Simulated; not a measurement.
# Sc2Si3Os: one candidate of a structure search, part 2 of 3

Where does this trial cell of Sc2Si3Os go when cell and atoms are let free?

DFT PBE, scalar-relativistic, plane waves, PAW. The steps go on from the part before.

**4. Another rough relaxation**

The end of the coarse run is the new start.

File input.yaml:

```yaml
crystal:
  lattice:
    - [4.1420800293, 0.0, 0.0]
    - [0.0, 3.0749424703, 0.0]
    - [0.0, 0.0, 35.533152]
  atoms:
    - { symbol: Sc, position: [0.75, 0.0, 0.3319993216] }
    - { symbol: Sc, position: [0.25, 0.0, 0.2268672368] }
    - { symbol: Si, position: [0.25, 0.5, 0.2953612433] }
    - { symbol: Si, position: [0.75, 0.5, 0.2596742546] }
    - { symbol: Si, position: [0.75, 0.5, 0.1933510303] }
    - { symbol: Os, position: [0.25, 0.5, 0.3590218332] }
  periodic: [true, true, false]
basis:
  ecutwfc: 420
kpoints:
  mp_grid: { grid: [4, 6, 1] }
hamiltonian:
  xc: pbe
scf:
  occupations: { method: gaussian, width: 0.1 }
  lower_state_search: "off"
output:
  forces: true
  stress: true
  eigenvalues: true
relax:
  adjacent_minimum: "off"
  f_tol: 0.04
  max_steps: 70
  cell: { stress_2d_tol: 0.16 }
```

On the command line:

```sh
> dft run input.yaml --threads 1 --pin off --max-ram 2560MiB --backend cpu --events-out ev --progress --plain --runs-dir out
```

Output:

```text
Warning: RAYON_NUM_THREADS=1 ignored (pool sized by the plan → 1); use --threads N
Engine: dft, aarch64-unknown-linux-gnu
Pseudopotentials: kind: paw
Pseudopotential: Sc, paw, valence charge 11, recommended cutoff 420 eV (normal), Sc.paw
Pseudopotential: Si, paw, valence charge 4, recommended cutoff 420 eV (normal), Si.paw
Pseudopotential: Os, paw, valence charge 16, recommended cutoff 420 eV (normal), Os.paw
Functional definition: PBE
  parameter kappa = 0.804
  parameter beta = 0.06672455060314922
  exchange = pbe_x(kappa = kappa, mu = beta*pi^2/3)
  correlation = pbe_c(beta = beta)
Crystal: 6 atoms, lattice volume = 452.574 Å³
Basis set: ecut = 420 eV, 8833 PW (Γ), exchange–correlation on 60×48×480 points (8 copies of the dense FFT grid, shifted against one another)
Bands: 31, of which v1, the nominal top of the filled ones, is band 25 counted from 1 (24 counted from 0)
Symmetry: 4 space group operations
Space group: Pmm2 (ITA 25), of the structure as read, at distance tolerance 7.7e-5 Å
k-points: 12 of 24
Non-local potential: Sc, projectors of the file, l = 0: 3, l = 1: 2, l = 2: 3, l = 3: 1
Non-local potential: Si, projectors of the file, l = 0: 2, l = 1: 2, l = 2: 2
Non-local potential: Os, projectors of the file, l = 0: 3, l = 1: 2, l = 2: 2, l = 3: 1
PAW form: soft (Blöchl's): semilocal exchange-correlation on the pseudo side does not see the compensation charge
PAW one-centre angular grid: Sc, 590 points (default); XC on 64 Gauss nodes
PAW one-centre angular grid: Si, 110 points (default); XC on 64 Gauss nodes
PAW one-centre angular grid: Os, 590 points (default); XC on 64 Gauss nodes
Initial density: superposition of atomic densities (neutral atoms: chi_scale 0, normalization atom), corrected by the library's trained network
Initial wavefunctions: pseudopotential atomic-orbital guess
Functional: x = pbe(κ = 0.804, μ = 0.2195149727645171), c = pbe(β = 0.06672455060314922)
SCF iter   1: F=—  HF=-17563.170788 eV  |F-HF|=—  |Δ(HF+E_count)|=         —  Δρ=2.79e-3  dr2=1.60e-1  ethr=1.77e-3  ⟨swp⟩=11.5  Hψ=2561  notcnv=0
preconditioner: auto → LDOS  [metal: Δε(μ)=0.075 eV  Ē_g=5.104 eV  σ=0.100 eV  W_gap=0.37  n_scr=46 (ndim 8)  ℏωp=8.9 eV  f_vac=0.718  D(μ)=4.74/eV (n_scr^D=14)  β→1.0]
SCF iter   2: F=—  HF=-17563.163044 eV  |F-HF|=—  |Δ(HF+E_count)|=   7.74e-3  Δρ=1.60e-3  dr2=3.04e-2  ethr=3.20e-4  ⟨swp⟩=3.6  Hψ=926  notcnv=0  defer=10
SCF iter   3: F=—  HF=-17563.161230 eV  |F-HF|=—  |Δ(HF+E_count)|=   1.81e-3  Δρ=6.43e-4  dr2=9.03e-3  ethr=6.08e-5  ⟨swp⟩=3.0  Hψ=752  notcnv=0  defer=10
SCF iter   4: F=—  HF=-17563.160170 eV  |F-HF|=—  |Δ(HF+E_count)|=   1.06e-3  Δρ=2.17e-4  dr2=7.42e-4  ethr=1.81e-5  ⟨swp⟩=2.4  Hψ=554  notcnv=0  defer=10
SCF iter   5: F=—  HF=-17563.160160 eV  |F-HF|=—  |Δ(HF+E_count)|=   1.07e-5  Δρ=5.92e-5  dr2=2.64e-5  ethr=1.48e-6  ⟨swp⟩=3.2  Hψ=742  notcnv=0  defer=10
SCF iter   6: F=—  HF=-17563.160360 eV  |F-HF|=—  |Δ(HF+E_count)|=   2.00e-4  Δρ=2.03e-5  dr2=3.90e-6  ethr=5.28e-8  ⟨swp⟩=3.6  Hψ=842  notcnv=0  defer=7
SCF iter   7: F=—  HF=-17563.160362 eV  |F-HF|=—  |Δ(HF+E_count)|=   1.96e-6  Δρ=7.48e-6  dr2=4.77e-7  ethr=7.79e-9  ⟨swp⟩=3.2  Hψ=749  notcnv=0  defer=7
SCF iter   8: F=-17563.160362 eV  HF=-17563.160362 eV  |F-HF|=1.35e-7  |Δ(HF+E_count)|=   3.93e-7  Δρ=2.21e-6  dr2=3.65e-8  ethr=2.00e-10  ⟨swp⟩=17.8  Hψ=2365  notcnv=0
SCF 1 converged in 8 iterations: F = -17563.160362 eV  dr2 = 3.65e-8
relax step   1: F+E_penalty+E_count = -17563.16036222 eV  Δ(F+E_penalty+E_count) = +0.000e0 eV  max|allowed force component| = 2.271e-1 eV/Å  Δτ_max = 0.0000 Å  P = +0.739 N/m  Ω = 452.574 Å³  fix = [c, alpha, beta]  reactions: c +0.000 N/m  (8 SCF iters, dr2 threshold 1.00e-7 eV, accepted)
Crystal: 6 atoms, lattice volume = 458.033 Å³
Basis set: ecut = 420 eV, 8937 PW (Γ), exchange–correlation on 60×48×480 points (8 copies of the dense FFT grid, shifted against one another)
Initial density: handed on by an earlier stage of this run
Initial wavefunctions: those handed on with the density
iter 1 solved again at ethr=1.02e-4 eV; its pass at ethr=3.10e-3 eV (dr2=5.11e-2 eV) is discarded
SCF iter   1: F=—  HF=-17563.172157 eV  |F-HF|=—  |Δ(HF+E_count)|=         —  Δρ=1.58e-3  dr2=5.41e-2  ethr=1.02e-4  ⟨swp⟩=2.0  Hψ=2684  notcnv=0
preconditioner: auto → LDOS  [metal: Δε(μ)=0.094 eV  Ē_g=5.072 eV  σ=0.100 eV  W_gap=0.49  n_scr=46 (ndim 8)  ℏωp=8.8 eV  f_vac=0.720  D(μ)=3.79/eV (n_scr^D=12)  β→1.0]
SCF iter   2: F=—  HF=-17563.168819 eV  |F-HF|=—  |Δ(HF+E_count)|=   3.34e-3  Δρ=5.98e-4  dr2=2.48e-3  ethr=1.02e-4  ⟨swp⟩=2.2  Hψ=449  notcnv=0
SCF iter   3: F=—  HF=-17563.169092 eV  |F-HF|=—  |Δ(HF+E_count)|=   2.74e-4  Δρ=1.95e-4  dr2=2.42e-4  ethr=4.96e-6  ⟨swp⟩=2.2  Hψ=573  notcnv=0
SCF iter   4: F=—  HF=-17563.169246 eV  |F-HF|=—  |Δ(HF+E_count)|=   1.53e-4  Δρ=4.06e-5  dr2=1.83e-5  ethr=4.83e-7  ⟨swp⟩=3.2  Hψ=734  notcnv=0
SCF iter   5: F=—  HF=-17563.169250 eV  |F-HF|=—  |Δ(HF+E_count)|=   4.38e-6  Δρ=1.31e-5  dr2=2.33e-6  ethr=3.66e-8  ⟨swp⟩=3.2  Hψ=742  notcnv=0
SCF iter   6: F=-17563.169251 eV  HF=-17563.169251 eV  |F-HF|=2.12e-7  |Δ(HF+E_count)|=   6.65e-7  Δρ=5.13e-6  dr2=1.70e-7  ethr=1.20e-9  ⟨swp⟩=12.7  Hψ=2278  notcnv=0
SCF 2 converged in 6 iterations: F = -17563.169251 eV  dr2 = 1.70e-7
relax step   2: F+E_penalty+E_count = -17563.16925108 eV  Δ(F+E_penalty+E_count) = -8.889e-3 eV  max|allowed force component| = 9.914e-2 eV/Å  Δτ_max = 0.0301 Å  P = -0.154 N/m  Ω = 458.033 Å³  energy of the carried Pulay correction = -2.555e-4 eV  fix = [c, alpha, beta]  reactions: c +0.000 N/m  (6 SCF iters, dr2 threshold 6.00e-7 eV, accepted)
Crystal: 6 atoms, lattice volume = 457.932 Å³
Basis set: ecut = 420 eV, 8933 PW (Γ), exchange–correlation on 60×48×480 points (8 copies of the dense FFT grid, shifted against one another)
iter 1 solved again at ethr=3.23e-5 eV; its pass at ethr=3.10e-3 eV (dr2=1.62e-2 eV) is discarded
SCF iter   1: F=—  HF=-17563.171147 eV  |F-HF|=—  |Δ(HF+E_count)|=         —  Δρ=5.95e-4  dr2=1.61e-2  ethr=3.23e-5  ⟨swp⟩=1.4  Hψ=2164  notcnv=0
preconditioner: auto → LDOS  [metal: Δε(μ)=0.095 eV  Ē_g=5.068 eV  σ=0.100 eV  W_gap=0.49  n_scr=46 (ndim 8)  ℏωp=8.8 eV  f_vac=0.720  D(μ)=3.67/eV (n_scr^D=12)  β→1.0]
SCF iter   2: F=—  HF=-17563.170388 eV  |F-HF|=—  |Δ(HF+E_count)|=   7.59e-4  Δρ=2.62e-4  dr2=5.93e-4  ethr=3.22e-5  ⟨swp⟩=2.0  Hψ=487  notcnv=0
SCF iter   3: F=—  HF=-17563.170537 eV  |F-HF|=—  |Δ(HF+E_count)|=   1.49e-4  Δρ=1.76e-4  dr2=4.20e-4  ethr=1.19e-6  ⟨swp⟩=3.8  Hψ=846  notcnv=0
SCF iter   4: F=—  HF=-17563.170503 eV  |F-HF|=—  |Δ(HF+E_count)|=   3.35e-5  Δρ=8.64e-5  dr2=1.07e-4  ethr=8.39e-7  ⟨swp⟩=1.9  Hψ=424  notcnv=0
SCF iter   5: F=—  HF=-17563.170500 eV  |F-HF|=—  |Δ(HF+E_count)|=   3.00e-6  Δρ=9.30e-6  dr2=1.74e-6  ethr=2.15e-7  ⟨swp⟩=2.5  Hψ=574  notcnv=0
SCF iter   6: F=-17563.170501 eV  HF=-17563.170500 eV  |F-HF|=5.28e-8  |Δ(HF+E_count)|=   2.59e-7  Δρ=3.38e-6  dr2=7.10e-8  ethr=1.20e-9  ⟨swp⟩=13.4  Hψ=2399  notcnv=0
SCF 3 converged in 6 iterations: F = -17563.170501 eV  dr2 = 7.10e-8
relax step   3: F+E_penalty+E_count = -17563.17050053 eV  Δ(F+E_penalty+E_count) = -1.249e-3 eV  max|allowed force component| = 2.056e-2 eV/Å  Δτ_max = 0.0097 Å  P = -0.060 N/m  Ω = 457.932 Å³  energy of the carried Pulay correction = -2.508e-4 eV  fix = [c, alpha, beta]  reactions: c +0.000 N/m  (6 SCF iters, dr2 threshold 6.00e-7 eV, accepted)
Initial wavefunctions: pseudopotential atomic-orbital guess (no wavefunctions were taken with the density)
iter 1 solved again at ethr=2.07e-7 eV; its pass at ethr=3.10e-3 eV (dr2=1.04e-4 eV) is discarded
SCF iter   1: F=—  HF=-17563.169847 eV  |F-HF|=—  |Δ(HF+E_count)|=         —  Δρ=3.50e-5  dr2=2.48e-7  ethr=2.07e-7  ⟨swp⟩=6.7  Hψ=4271  notcnv=0
preconditioner: auto → LDOS  [metal: Δε(μ)=0.076 eV  Ē_g=5.063 eV  σ=0.100 eV  W_gap=0.40  n_scr=46 (ndim 8)  ℏωp=8.8 eV  f_vac=0.720  D(μ)=4.02/eV (n_scr^D=14)  β→1.0]
SCF iter   2: F=—  HF=-17563.170761 eV  |F-HF|=—  |Δ(HF+E_count)|=   9.14e-4  Δρ=3.65e-6  dr2=1.27e-7  ethr=4.95e-10  ⟨swp⟩=5.3  Hψ=1270  notcnv=0
SCF iter   3: F=—  HF=-17563.170756 eV  |F-HF|=—  |Δ(HF+E_count)|=   4.95e-6  Δρ=1.90e-6  dr2=4.88e-8  ethr=2.54e-10  ⟨swp⟩=2.7  Hψ=703  notcnv=0
SCF iter   4: F=—  HF=-17563.170760 eV  |F-HF|=—  |Δ(HF+E_count)|=   4.37e-6  Δρ=5.52e-7  dr2=1.80e-9  ethr=9.77e-11  ⟨swp⟩=3.3  Hψ=673  notcnv=0
SCF iter   5: F=—  HF=-17563.170761 eV  |F-HF|=—  |Δ(HF+E_count)|=   4.50e-7  Δρ=2.23e-7  dr2=3.48e-10  ethr=3.60e-12  ⟨swp⟩=3.6  Hψ=891  notcnv=0
SCF iter   6: F=-17563.170761 eV  HF=-17563.170761 eV  |F-HF|=1.25e-8  |Δ(HF+E_count)|=   1.42e-7  Δρ=5.96e-8  dr2=3.33e-11  ethr=1.00e-12  ⟨swp⟩=12.2  Hψ=2000  notcnv=0
SCF 4 converged in 6 iterations: F = -17563.170761 eV  dr2 = 3.33e-11
relax step   4: F+E_penalty+E_count = -17563.17076068 eV  Δ(F+E_penalty+E_count) = -2.602e-4 eV  max|allowed force component| = 2.075e-2 eV/Å  Δτ_max = 0.0000 Å  P = -0.059 N/m  Ω = 457.932 Å³  fix = [c, alpha, beta]  reactions: c +0.000 N/m  stress off target by 1.51e-1 N/m on what of the cell is left free  SCF on the basis re-selected at this cell (its energy is not comparable with the rows above)  (6 SCF iters)
basis re-selected at this cell: Δ(F+E_penalty+E_count) = -2.602e-4 eV, ΔP = +0.001 N/m vs the last step (what re-selecting the basis moved, of the pressure what is left beyond the Pulay correction that the steps carried, after the strain that the cell walked since its last selection, with what the two solves' SCF thresholds leave and, on support functions, any second-order correction that the steps lacked; it is no measure of the basis error at this ecutwfc). This SCF's stress stands 1.51e-1 N/m from its target on what of the cell is left free (relax.cell.stress_2d_tol is 1.60e-1 N/m) and its largest allowed force component is 2.08e-2 eV/Å (relax.f_tol is 4.00e-2 eV/Å): within both
SCF converged after 6 iterations
Free energy (F): -17563.170761 eV
Harris-Foulkes:  -17563.170761 eV  (|F-HF|=1.25e-8)
Internal energy: -17563.150668 eV  (E = F + TS)
E sigma→0 (E₀):  -17563.160714 eV
Entropy (-TS):   -0.020092 eV (-3.349 meV/atom)
Fermi energy:    -4.390798 eV
--- Per-component energies (eV) ---
  E_band       = -1282.752047
  E_kinetic    = 1213.542874
  E_local      = -115801.405077  (includes V_loc(G=0)·N_el)
  E_nonlocal   = 241.229419
  E_hartree    = 57099.152664
  E_xc         = -643.042016
  E_vxc        = -685.179534  (∫ρ·V_xc dr)
  E_paw        = -12460.848268  (= ΣΔE_a)
  E_vpaw       = -449.244724  (= ΣTr[D̂ρ^β])
  E_aug_tail   = -0.000040  (compensation charges beyond the density's cutoff)
  E_ewald      = 52788.219776
  E_smearing   = -0.020092  (= −TS)
  E_closure    = -0.000000  (closes the sum)
  Σ components = -17563.170761   (vs F -17563.170761, Δ=0.00e0)
--- Forces (eV/Å), atoms counted from 1 ---
  atom   1  Sc     0.00000000    -0.00000000    -0.01001752
  atom   2  Sc     0.00000000    -0.00000000    -0.00489722
  atom   3  Si     0.00000000     0.00000000    -0.02075394
  atom   4  Si     0.00000000     0.00000000     0.01611356
  atom   5  Si    -0.00000000     0.00000000    -0.00055867
  atom   6  Os    -0.00000000     0.00000000     0.02011941
  max |Σ_I F_I| component: 5.63e-6 eV/Å
--- 2D stress c σ (N/m, compression-positive) ---
       -0.150625       0.000000       0.000000
        0.000000       0.033560       0.000000
        0.000000       0.000000       0.000000
  P = ½ c Tr σ = -0.0585 N/m
--- Band table (eV; the first three rows and the last of 12) ---
  k-point 0: bands = ["-89.2818", "-53.8068", "-53.4736", "-49.0527", "-48.6414", "-48.6139", "-32.5155", "-32.4824", "-32.2735", "-32.2430", "-32.0649", "-31.9415", "-16.2407", "-13.6647", "-10.8126", "-8.7515", "-8.5449", "-7.5691", "-7.4488", "-6.2338", "-5.8586", "-5.1394", "-5.0891", "-4.8504", "-4.7052", "-4.2325", "-3.2117", "-3.0665", "-2.8227", "-2.2851", "-1.9803"]
  k-point 1: bands = ["-89.2806", "-53.7975", "-53.4649", "-49.0504", "-48.6455", "-48.6376", "-32.5040", "-32.4707", "-32.3645", "-32.2309", "-32.0596", "-32.0331", "-15.8813", "-13.2969", "-10.4611", "-8.5900", "-8.0803", "-7.2912", "-7.1955", "-6.4098", "-6.1771", "-5.9098", "-5.2706", "-5.1864", "-5.1052", "-4.1584", "-3.8167", "-3.0818", "-2.6222", "-2.3779", "-2.3030"]
  k-point 2: bands = ["-89.2784", "-53.7790", "-53.4475", "-49.0458", "-48.7082", "-48.6300", "-32.5432", "-32.4803", "-32.4473", "-32.2124", "-32.2067", "-32.0489", "-14.9332", "-12.3078", "-9.6408", "-9.0112", "-8.2757", "-7.4330", "-7.0766", "-6.6465", "-6.5922", "-5.9335", "-5.8652", "-5.4623", "-5.1970", "-4.9501", "-3.1665", "-2.8687", "-2.8304", "-2.3947", "-1.9532"]
  k-point 11: bands = ["-89.2772", "-53.7687", "-53.4344", "-49.0430", "-48.7470", "-48.6321", "-32.6238", "-32.4663", "-32.4607", "-32.2825", "-32.1976", "-32.0448", "-13.1109", "-12.4041", "-10.1761", "-8.8909", "-8.7459", "-8.5150", "-7.0344", "-6.6483", "-6.6011", "-5.9561", "-5.8190", "-5.6996", "-5.2304", "-3.3480", "-3.1626", "-3.1326", "-2.5961", "-2.4806", "-2.1154"]
--- Relaxed structure (3 steps of the walk, 3 accepted, 1 SCFs on fresh bases) ---
  F+E_penalty+E_count = -17563.17076068 eV   max|allowed force component| = 2.075e-2 eV/Å   (the final SCF, on the basis selected at the relaxed cell)
  cell:  # Å, volume = 457.9318 Å³
    - [4.140159835333784, 0.0, 0.0]
    - [0.0, 3.112790955751916, 0.0]
    - [0.0, 0.0, 35.533152]
  atoms:
    - { symbol: Sc, position: [0.75, 0.0, 0.33312136286940597] }
    - { symbol: Sc, position: [0.25, 0.0, 0.22674238220737045] }
    - { symbol: Si, position: [0.25, 0.5000000000000001, 0.29518117901427077] }
    - { symbol: Si, position: [0.75, 0.5000000000000001, 0.25959654685040523] }
    - { symbol: Si, position: [0.75, 0.5000000000000001, 0.1932742840459795] }
    - { symbol: Os, position: [0.25, 0.5000000000000001, 0.35835916481256813] }
```

Run time: 2.5 min. Hardware: 1 thread of Arm Neoverse N1, shared host; peak memory 0.6 GiB.

The steps of the relaxation:

```csv
step,energy from step 1 (eV/cell),largest force component (eV/Å),area (Å²)
1,0.0000,0.2271,12.737
2,-0.0089,0.0991,12.890
3,-0.0101,0.0206,12.887
4,-0.0104,0.0208,12.887
```

Step 1 is the start. The plane-wave basis is chosen anew at step 4, where the geometry repeats and the energy can jump.

```csv
,before,after
a (Å),4.142,4.140
b (Å),3.075,3.113
γ (°),90.0,90.0
area (Å²/atom),2.12,2.15
thickness between outermost nuclei (Å),5.89,5.87
shortest distance (Å),2.262,2.245
layer group,pmm2 (No. 23),pmm2 (No. 23)
```

**5. Spin check on a coarse mesh**

File input.yaml:

```yaml
crystal:
  lattice:
    - [4.1401598353, 0.0, 0.0]
    - [0.0, 3.1127909558, 0.0]
    - [0.0, 0.0, 35.533152]
  atoms:
    - { symbol: Sc, position: [0.75, 0.0, 0.3331213629], spin: 1.0 }
    - { symbol: Sc, position: [0.25, 0.0, 0.2267423822], spin: 1.0 }
    - { symbol: Si, position: [0.25, 0.5, 0.295181179] }
    - { symbol: Si, position: [0.75, 0.5, 0.2595965469] }
    - { symbol: Si, position: [0.75, 0.5, 0.193274284] }
    - { symbol: Os, position: [0.25, 0.5, 0.3583591648], spin: 1.0 }
  periodic: [true, true, false]
basis:
  ecutwfc: 420
kpoints:
  mp_grid: { grid: [4, 6, 1] }
hamiltonian:
  xc: pbe
scf:
  occupations: { method: gaussian, width: 0.1 }
  lower_state_search: "off"
output:
  forces: true
  stress: true
  eigenvalues: true
  populations: true
magnetization:
  spin_polarized: true
```

On the command line:

```sh
> dft run input.yaml --threads 1 --pin off --max-ram 2560MiB --backend cpu --events-out ev --progress --plain --runs-dir out
```

Output, cut to the lines that bear on the results:

```text
[...]
SCF converged after 18 iterations
Magnetization: 0.0000 μB (25.0000 up, 25.0000 down)
Absolute magnetization: 0.0000 μB (∫|ρ↑−ρ↓|, with the PAW one-centre terms)
Spin contamination: 0.0000 ħ² per cell (⟨S²⟩ above its minimum at these occupations)
[...]
        0.000000       0.033565       0.000000
        0.000000       0.000000       0.000000
  P = ½ c Tr σ = -0.0585 N/m
--- Band table (eV; the first three rows and the last of 24) ---
[...]
--- Löwdin populations: 6 sites ---
  site symbol       q [e]    m [muB]
     0     Sc     10.5160     0.0000
     1     Sc     10.4327     0.0000
     2     Si      4.0485    -0.0000
     3     Si      4.1726    -0.0000
     4     Si      4.2530    -0.0000
     5     Os     16.1422    -0.0000
  spilling = 0.008699 (of n_electrons = 50.000000)
```

It took 2.5 min on 1 thread of Arm Neoverse N1, shared host; peak memory 0.74 GiB.

Per atom:

```csv
atom,Löwdin electrons
Sc1,10.52
Sc2,10.43
Si3,4.05
Si4,4.17
Si5,4.25
Os6,16.14
```

The Löwdin counts miss 0.44 of the 50 electrons, which the atomic orbitals do not span, so they are no charges.

The same cell is solved with trial moments on Os and Sc. The largest site moment that stays is 0.00 μB and the cell's total 0.00 μB. The workflow keeps spin only above 0.25 μB on a site, so the next run goes without spin.

[end of part 2 of 3]
